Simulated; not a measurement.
# LuH2: response to strain, part 2 of 2

Aim: deform LuH2 (equal xy, yz and zx engineering shear strains of -1 %) and compute stress, forces and field gradients with LAPW, PAW and all-electron datasets made for the crystal.

DFT LDA; a database cell (COD). «Crystal datasets» are all-electron PAW datasets made for this crystal. Earlier steps stand in the parts before.

### 5 All-electron PAW on datasets made for the crystal

Contents of input.yaml:

```yaml
crystal:
  lattice:
    - [-0.025165, 2.5039175, 2.5039175]
    - [2.5039175, -0.025165, 2.5039175]
    - [2.5039175, 2.5039175, -0.025165]
  atoms:
    - { symbol: Lu, position: [0.0, 0.0, 0.0] }
    - { symbol: H, position: [0.25, 0.25, 0.25] }
    - { symbol: H, position: [0.75, 0.75, 0.75] }
kpoints:
  mp_grid: { grid: [8, 8, 8] }
scf:
  occupations: { method: fermi_dirac, width: 0.02 }
hamiltonian:
  xc: lda
  pseudopotentials: { kind: all_electron, datasets: crystal }
output:
  forces: true
  stress: true
  eigenvalues: true
  efg: { contact_densities: true }
```

Command:

```bash
> dft run input.yaml --threads 1 --pin off --max-ram 4096MiB --backend cpu --events-out ev --progress --plain --runs-dir out
```

Log:

```text
hamiltonian.pseudopotentials.datasets: crystal makes datasets for this crystal and solves the spheres of its atoms anew in each pass: cutoff 360.0 eV, the density's 1440.0 eV; for an error of 0.50 meV an atom under PBE, 1.5 meV for the cell; an energy difference from a run of another recipe may be off by several times the error for the cell, under r2SCAN by more, where some 0.1 meV an atom stays at smaller errors; H in spheres of 0.778 Å, 1 of its electrons in bands; Lu in spheres of 1.376 Å, 25 of its electrons in bands
band count auto-derived: 20 (N_el = 27.0; filled up to band 14; 18 by the electrons, moments and atoms)
Lu: output.efg is read without spin–orbit coupling, which moves field gradients at and beside such atoms by some per cent and up to a factor of two; PAW files take it under magnetization.noncollinear and magnetization.spin_orbit
Engine: dft
Pseudopotentials: kind: all_electron
Pseudopotential: Lu, paw, valence charge 25, recommended cutoff 360 eV (normal), Koelling and Harmon's equation, gaussian nucleus
Pseudopotential: H, paw, valence charge 1, recommended cutoff 360 eV (normal), Koelling and Harmon's equation, gaussian nucleus
Functional definition: SPW92
  exchange = slater_x
  correlation = pw_c
Crystal: 3 atoms, lattice volume = 31.870 Å³
Basis set: ecut = 360 eV, 531 PW (Γ)
Bands: 20, of which v1, the nominal top of the filled ones, is band 14 counted from 1 (13 counted from 0)
Symmetry: 12 space group operations
Space group: R-3m (ITA 166), of the structure as read, at distance tolerance 3.2e-5 Å
k-points: 65 of 512
Non-local potential: Lu, projectors of the file, l = 0: 2, l = 1: 2, l = 2: 1, l = 3: 2
Non-local potential: H, projectors of the file, l = 0: 1, l = 1: 1
PAW form: soft (Blöchl's): semilocal exchange-correlation on the pseudo side does not see the compensation charge
PAW one-centre angular grid: Lu, 590 points (default); XC on its mesh's 1827 points in the sphere
PAW one-centre angular grid: H, 110 points (default); XC on its mesh's 2075 points in the sphere
Initial density: superposition of atomic densities (neutral atoms: chi_scale 0, normalization atom)
Initial wavefunctions: pseudopotential atomic-orbital guess
Functional: x = slater, c = lda
iter 1 solved again at ethr=5.84e-3 eV; its pass at ethr=1.00e-1 eV (dr2=1.58e0 eV) is discarded
SCF iter   1: F=—  HF=-396037.862831 eV  |F-HF|=—  |Δ(HF+E_count)|=         —  Δρ=6.95e-2  dr2=1.55e0  ethr=5.84e-3  ⟨swp⟩=2.1  Hψ=6518  notcnv=0
preconditioner: auto → none  [insulator: Δε(μ)=0.048 eV  Ē_g=15.226 eV  σ=0.020 eV  W_gap=0.53  n_scr=14 (ndim 8)  ℏωp=32.9 eV  f_vac=0.000  D(μ)=1.54/eV (n_scr^D=14)  ε∞_Penn≈5.7]
iter 2 solved again at ethr=3.17e-4 eV; its pass at ethr=5.72e-3 eV (dr2=8.56e-2 eV) is discarded
SCF iter   2: F=—  HF=-396037.299745 eV  |F-HF|=—  |Δ(HF+E_count)|=   5.63e-1  Δρ=1.80e-2  dr2=8.53e-2  ethr=3.17e-4  ⟨swp⟩=2.1  Hψ=5496  notcnv=0
SCF iter   3: F=—  HF=-396037.286087 eV  |F-HF|=—  |Δ(HF+E_count)|=   1.37e-2  Δρ=5.69e-3  dr2=1.06e-2  ethr=3.16e-4  ⟨swp⟩=3.2  Hψ=3509  notcnv=0  defer=5
SCF iter   4: F=—  HF=-396037.259759 eV  |F-HF|=—  |Δ(HF+E_count)|=   2.63e-2  Δρ=2.29e-3  dr2=1.18e-3  ethr=3.93e-5  ⟨swp⟩=3.1  Hψ=4156  notcnv=0  defer=2
SCF iter   5: F=—  HF=-396037.260775 eV  |F-HF|=—  |Δ(HF+E_count)|=   1.02e-3  Δρ=3.48e-4  dr2=3.16e-5  ethr=4.36e-6  ⟨swp⟩=3.0  Hψ=2894  notcnv=0
SCF iter   6: F=—  HF=-396037.260753 eV  |F-HF|=—  |Δ(HF+E_count)|=   2.16e-5  Δρ=8.76e-5  dr2=1.16e-6  ethr=1.17e-7  ⟨swp⟩=3.0  Hψ=3422  notcnv=0
SCF iter   7: F=-396037.260752 eV  HF=-396037.260752 eV  |F-HF|=3.50e-8  |Δ(HF+E_count)|=   1.26e-6  Δρ=6.05e-6  dr2=1.15e-8  ethr=4.28e-9  ⟨swp⟩=3.0  Hψ=3018  notcnv=0
SCF 1 converged in 7 iterations: F = -396037.260754 eV  dr2 = 1.15e-8
  Residual-converged pass: ⟨swp⟩=2.7  Hψ=2204  notcnv=0  max |occ|·‖R‖ = 6.5e-6 eV (tolerance 6.5e-6 eV)  dr2=1.15e-8  dr2_onsite=4.71e-8  max |Δocc| = 1.3e-10
SCF converged after 7 iterations
Free energy (F): -396037.260754 eV
Harris-Foulkes:  -396037.260754 eV  (|F-HF|=3.50e-8)
Internal energy: -396037.257505 eV  (E = F + TS)
E sigma→0 (E₀):  -396037.259129 eV
Entropy (-TS):   -0.003249 eV (-1.083 meV/atom)
Past the cutoff: the bands carry plane waves up to 1.75 times it, of which those up to 1.5 times it add -0.000188 eV an atom, each by itself; the spheres take 0.000093 eV an atom off the energy for waves past 1.75 times it
By the cutoff:   a pressure is off by up to 0.006 GPa (1.2 times the spheres' own share and the shells' term, over an atom's volume, and 0.004 GPa: a bound that held against runs at twice the plane waves)
Past the cutoffs: a stress includes 0.0010 GPa for waves and charges beyond them, in addition to the slope of what the spheres take
In the spheres:  the bands' charges fall short by 3.0e-7 e at most (sound up to 1e-3)
Fermi energy:    14.193597 eV
--- Per-component energies (eV) ---
  The terms above E_closure are by the made datasets' own strengths, without shells solved beside the bands.
--- Forces (eV/Å), atoms counted from 1 ---
  atom   1  Lu     0.00000000     0.00000000     0.00000000
  atom   2  H      0.03340347     0.03340347     0.03340347
  atom   3  H     -0.03340347    -0.03340347    -0.03340347
  max |Σ_I F_I| component: 6.94e-18 eV/Å
--- Stress (GPa, compression-positive) ---
       -6.709565       0.923934       0.923934
        0.923934      -6.709565       0.923934
        0.923934       0.923934      -6.709565
  P = ⅓ Tr σ = -6.7096 GPa (-67.096 kbar)
--- PAW observables at the nuclei: V_zz in 10²¹ V/m², potentials from the cell's mean, atoms counted from 1 ---
  atom   1  Lu V_zz =    -2.549466   η = 0.0000   by run symmetry: allowed
            electrostatic potential = -13863.040481 V   contact ρ = 6935315.044395 e/Å³
  atom   2  H  V_zz =    +0.025754   η = 0.0000   by run symmetry: allowed
            electrostatic potential = -47.658303 V   contact ρ = 2.760208 e/Å³
  atom   3  H  V_zz =    +0.025754   η = 0.0000   by run symmetry: allowed
            electrostatic potential = -47.658303 V   contact ρ = 2.760208 e/Å³
--- Band table (eV; the first three rows and the last of 65) ---
  k-point 0: bands = ["-41.9782", "-12.5193", "-12.5193", "-12.5036", "4.8893", "8.8718", "9.1650", "9.1650", "9.1672", "9.2311", "9.2359", "9.2359", "13.7948", "15.3996", "15.3996", "15.5724", "18.2555", "18.2555"]
  k-point 1: bands = ["-41.9751", "-12.5848", "-12.5270", "-12.5138", "5.2453", "8.8717", "9.1633", "9.1710", "9.1728", "9.2204", "9.2244", "9.2358", "12.4683", "15.5772", "15.7407", "17.1452", "18.0524", "18.0706"]
  k-point 2: bands = ["-41.9676", "-12.7425", "-12.5454", "-12.5346", "6.1662", "8.8748", "9.1636", "9.1803", "9.1826", "9.2021", "9.2040", "9.2366", "11.1214", "15.7715", "15.9485", "18.0859", "18.1330", "19.1443"]
  k-point 64: bands = ["-41.9549", "-12.9630", "-12.5808", "-12.5808", "7.5920", "8.9224", "9.1575", "9.1575", "9.1895", "9.2198", "9.2198", "9.2339", "10.3898", "15.4957", "15.4957", "19.1097", "19.8148", "19.8148"]
```

Wall time 12 s (1 thread of Arm Neoverse V1, shared host); peak memory 0.53 GiB.

In short: pressure -6.71 GPa; no gap; largest force 0.058 eV/Å; Vzz Lu1 -2.55 (η = 0.00), H2 0.03 (η = 0.00) (10²¹ V/m²).

### 6 Stress and forces compared

Stress (GPa, compression positive):

```
          method     xx     yy     zz    yz    xz    xy
            LAPW  -6.71  -6.71  -6.71  0.92  0.92  0.92
             PAW  -6.69  -6.69  -6.69  0.93  0.93  0.93
crystal datasets  -6.71  -6.71  -6.71  0.92  0.92  0.92
```

Forces (eV/Å):

```
atom  LAPW x  LAPW y  LAPW z   PAW x   PAW y   PAW z  crystal datasets x  crystal datasets y  crystal datasets z
 Lu1   0.000   0.000   0.000   0.000   0.000   0.000               0.000               0.000               0.000
  H2   0.033   0.033   0.033   0.034   0.034   0.034               0.033               0.033               0.033
  H3  -0.033  -0.033  -0.033  -0.034  -0.034  -0.034              -0.033              -0.033              -0.033
```

| method | pressure (GPa) | largest force (eV/Å) | Vzz Lu1 (10²¹ V/m²) | Vzz H2 (10²¹ V/m²) | SCF cycles, by the record's count |
| --- | --- | --- | --- | --- | --- |
| LAPW | -6.71 | 0.058 | – | – | 8 |
| PAW | -6.69 | 0.058 | -2.40 | 0.03 | 8 |
| crystal datasets | -6.71 | 0.058 | -2.55 | 0.03 | 7 |

### 7 Summary of results

What follows sums up all 2 parts.

```
                                 quantity                                              value
                                 pressure  LAPW -6.71, PAW -6.69, crystal datasets -6.71 GPa
largest shear or deviatoric stress (LAPW)                                           0.92 GPa
```

In words: The largest part of the stress beyond the pressure is 0.92 GPa in size; the atoms are carried along and not relaxed. No run of the undeformed cell stands beside it, so pressure and stress hold what the given cell had before the change, as far as its symmetry allows. PAW: stress within 0.02 GPa of LAPW, forces within 1 meV/Å. Crystal datasets: stress within 0.01 GPa of LAPW, forces within 1 meV/Å. Spin-orbit coupling is left out, though the cell holds Lu; in elements this heavy it can shift bands and gaps by tenths of an eV.
